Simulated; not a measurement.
**Sc3InC (Pm-3m): relaxations under a series of pressures from a Python script**

How does Sc3InC (Pm-3m) give way under pressure? Wanted for Sc3InC (Pm-3m): relaxations under a series of pressures.

All numbers are computed with the Python package of the program. Level of theory: DFT r2SCAN, plane waves, PAW.

### Step 1. The system

Symmetry: Pm-3m, No. 221, cubic system. The conventional cell has a = 4.551 Å, b = 4.551 Å, c = 4.551 Å, α = 90.00°, β = 90.00°, γ = 90.00°. Sc (site symmetry 4/mmm) is surrounded by 2 C at 2.28 Å. In (site symmetry m-3m) is surrounded by 12 Sc at 3.22 Å. Around C (site symmetry m-3m) lie 6 Sc at 2.28 Å.

No structure file is read: the coordinates are typed or built in the script.

### Step 2. The code

File sc3inc_compress.py:

```python
"""Cell of Sc3InC under pressure."""

import logging
import sys

import dft as az
import numpy as np
import pandas as pd

logging.basicConfig(stream=sys.stdout, format="[%(levelname)s] %(message)s")
logger = logging.getLogger("run")
logger.setLevel(logging.INFO)

XC = "r2SCAN"
K_SPACING = 0.26
OCCUPATIONS = "Marzari-Vanderbilt"

def edges_and_angles(cell):
    cell = np.asarray(cell)
    a, b, c = np.linalg.norm(cell, axis=1)
    cosines = cell[1] @ cell[2] / (b * c), cell[0] @ cell[2] / (a * c), cell[0] @ cell[1] / (a * b)
    return (a, b, c, *np.degrees(np.arccos(cosines)))


def main() -> None:
    lattice = az.Lattice.of(
        [4.55062, 0.0, 0.0],
        [0.0, 4.55062, 0.0],
        [0.0, 0.0, 4.55062],
    )
    sites = [
        ("Sc", [0.5, 0.0, 0.5]),
        ("Sc", [0.0, 0.5, 0.5]),
        ("Sc", [0.5, 0.5, 0.0]),
        ("In", [0.0, 0.0, 0.0]),
        ("C", [0.5, 0.5, 0.5]),
    ]
    cell = az.Crystal(lattice=lattice)
    for symbol, position in sites:
        cell = cell.atom(symbol, position)

    calculation = cell.calculation()
    calculation = calculation.functional(XC)
    calculation = calculation.kpoints(spacing=K_SPACING).occupations(OCCUPATIONS)

    # H = F + PV, with 1 GPa A^3 = 1/160.21766 eV
    rows = []
    for pressure in [0, 10, 20, 30, 40]:
        done = calculation.relax(cell=True, pressure=pressure, max_steps=60).run()
        cell = done.lattice.cell_ang
        n_atoms = len(done.lattice.sites)
        volume = abs(np.linalg.det(cell)) / n_atoms
        enthalpy = done.report["free_energy_ev"] / n_atoms + pressure * volume / 160.21766
        rows.append((pressure, volume, enthalpy, *edges_and_angles(cell)))
        logger.info(f"{pressure} GPa done: {volume:.4f} A^3/atom")

    table = pd.DataFrame(rows, columns=["P_GPa", "V_A3_atom", "H_eV_atom", "a", "b", "c", "alpha", "beta", "gamma"])
    print(table.round(4).to_string(index=False))
    p, v = np.array([row[0] for row in rows], float), np.array([row[1] for row in rows])
    print("mean bulk modulus between rows (GPa):", np.round(-np.diff(p) / np.diff(np.log(v)), 1))


if __name__ == "__main__":
    main()
```

### Step 3. What the engine is handed

The engine receives this input (first run):

```yaml
crystal:
  lattice:
    - [4.55062, 0.0, 0.0]
    - [0.0, 4.55062, 0.0]
    - [0.0, 0.0, 4.55062]
  atoms:
    - { symbol: Sc, position: [0.5, 0.0, 0.5] }
    - { symbol: Sc, position: [0.0, 0.5, 0.5] }
    - { symbol: Sc, position: [0.5, 0.5, 0.0] }
    - { symbol: In, position: [0.0, 0.0, 0.0] }
    - { symbol: C, position: [0.5, 0.5, 0.5] }
kpoints:
  mp_grid:
    kspacing: 0.26
hamiltonian:
  xc: r2scan
scf:
  occupations:
    method: cold
relax:
  max_steps: 60
  cell:
    p_target: 0.0
```

### Step 4. Launch

Started as:

```sh
$ python sc3inc_compress.py
```

What it wrote:

```text
DeckWarning: basis.ecutwfc = 500 eV, auto-derived from the records' recommended cutoffs: set by Sc (their level for a meta-GGA)
[INFO] 0 GPa done: 18.7507 A^3/atom
[INFO] 10 GPa done: 17.2766 A^3/atom
[INFO] 20 GPa done: 16.2228 A^3/atom
[INFO] 30 GPa done: 15.4100 A^3/atom
[INFO] 40 GPa done: 14.7473 A^3/atom
 P_GPa  V_A3_atom  H_eV_atom      a      b      c  alpha  beta  gamma
     0    18.7507 -2457.8747 4.5429 4.5429 4.5429   90.0  90.0   90.0
    10    17.2766 -2456.7534 4.4205 4.4205 4.4205   90.0  90.0   90.0
    20    16.2228 -2455.7095 4.3288 4.3288 4.3288   90.0  90.0   90.0
    30    15.4100 -2454.7233 4.2552 4.2552 4.2552   90.0  90.0   90.0
    40    14.7473 -2453.7829 4.1933 4.1933 4.1933   90.0  90.0   90.0
mean bulk modulus between rows (GPa): [122.1 158.9 194.5 227.5]
```

(Warnings from the package without file and line.)

It took 3.6 min on 1 thread of Arm Neoverse V1, shared host; peak memory 0.69 GiB.

### Step 5. The engine's runs

From the records of these 5 runs:

| run | pressure asked (GPa) | energy from run 1 (meV/atom) | final volume (Å³/atom) | pressure (GPa) | SCF cycles in all | CPU time (s) |
| --- | --- | --- | --- | --- | --- | --- |
| 1 | 0 | 0.00 | 18.75 | 0.00 | 20 | 33 |
| 2 | 10 | 42.97 | 17.28 | 10.00 | 38 | 57 |
| 3 | 20 | 140.11 | 16.22 | 20.01 | 19 | 26 |
| 4 | 30 | 265.96 | 15.41 | 29.98 | 34 | 49 |
| 5 | 40 | 409.93 | 14.75 | 39.95 | 36 | 50 |

Energies are free energies F = E - TS of the smeared occupations. 

### Step 6. Path of the relaxation of run 1

Relaxation path:

```csv
step,E - E(step 1) (eV/cell),largest force component (eV/Å),pressure (GPa),volume (Å³)
1,0.0000,0.0000,-0.53,94.23
2,-0.0008,0.0000,0.33,93.46
3,-0.0010,0.0000,0.00,93.75
4,-0.0008,0.0000,0.00,93.75
```

Step 1 is the start. Step 4 repeats the geometry before it on a plane-wave basis chosen anew for that cell, so its energy need not be comparable with the rows above.

«Before» is this run's own start.

|  | before | after | change |
| --- | --- | --- | --- |
| a (Å) | 4.551 | 4.543 | -0.2 % |
| b (Å) | 4.551 | 4.543 | -0.2 % |
| c (Å) | 4.551 | 4.543 | -0.2 % |
| volume (Å³/atom) | 18.85 | 18.75 | -0.5 % |
| shortest distance (Å) | 2.275 | 2.271 | -0.2 % |
| space group (0.01 Å) | Pm-3m | Pm-3m | same |

The run keeps the 48 symmetry operations of the start, so it could not have lowered the symmetry.

### Step 7. Path of the relaxation of run 5

The steps of the relaxation:

| step | energy from step 1 (eV/cell) | largest force component (eV/Å) | pressure (GPa) | volume (Å³) |
| --- | --- | --- | --- | --- |
| 1 | 0.0000 | 0.0000 | -0.53 | 94.23 |
| 2 | 0.6951 | 0.0000 | 20.03 | 81.11 |
| 3 | 2.6553 | 0.0000 | 47.89 | 71.49 |
| 4 | 1.9830 | 0.0000 | 39.19 | 73.98 |
| 5 | 2.0418 | 0.0000 | 39.97 | 73.74 |
| 6 | 2.0489 | 0.0000 | 39.95 | 73.74 |

Step 1 is the start. Step 6 repeats the geometry before it on a plane-wave basis chosen anew for that cell, so its energy need not be comparable with the rows above.

«Before» is this run's own start.

|  | before | after | change |
| --- | --- | --- | --- |
| a (Å) | 4.551 | 4.193 | -7.9 % |
| b (Å) | 4.551 | 4.193 | -7.9 % |
| c (Å) | 4.551 | 4.193 | -7.9 % |
| volume (Å³/atom) | 18.85 | 14.75 | -21.8 % |
| shortest distance (Å) | 2.275 | 2.097 | -7.9 % |
| space group (0.01 Å) | Pm-3m | Pm-3m | same |

Forces and stress were held to the start's 48 operations: a distortion of lower symmetry was not tested.

Under a set pressure the enthalpy E + pV is minimised, so E itself may rise.

### Step 8. Outcome

| quantity | value |
| --- | --- |
| bulk modulus between neighbouring pressures | 122.1 to 227.5 GPa |
| runs compared | 5 |
| range of energy | 409.93 meV/atom |

In words: The crystal stiffens as it is compressed. The volume falls from 18.75 Å³ an atom at 0 GPa to 14.75 at 40 GPa, by 21.4 %. Between 0 and 10 GPa, -V dP/dV is about 122 GPa, a mean over that step. In run 1, the volume shrank by 0.5 % over 2 moves, and the space group stayed Pm-3m. In run 5, over 4 moves the cell shrank by 21.8 % in volume under the 40 GPa asked, and the space group stayed Pm-3m. Reading the output:
- No spin polarisation was allowed.
- At a fixed pressure a relaxation lowers the enthalpy F + PV, while F alone can rise.
- For a metal this k-point mesh is coarse: on a finer one energies can move by several to tens of meV an atom and pressures by half a GPa or more, differences at one mesh by less.
- This cell is a computed structure, which may not be the phase found in nature.
- Symmetry holds the cell in this phase, so another phase that may be stable under pressure is not reached.
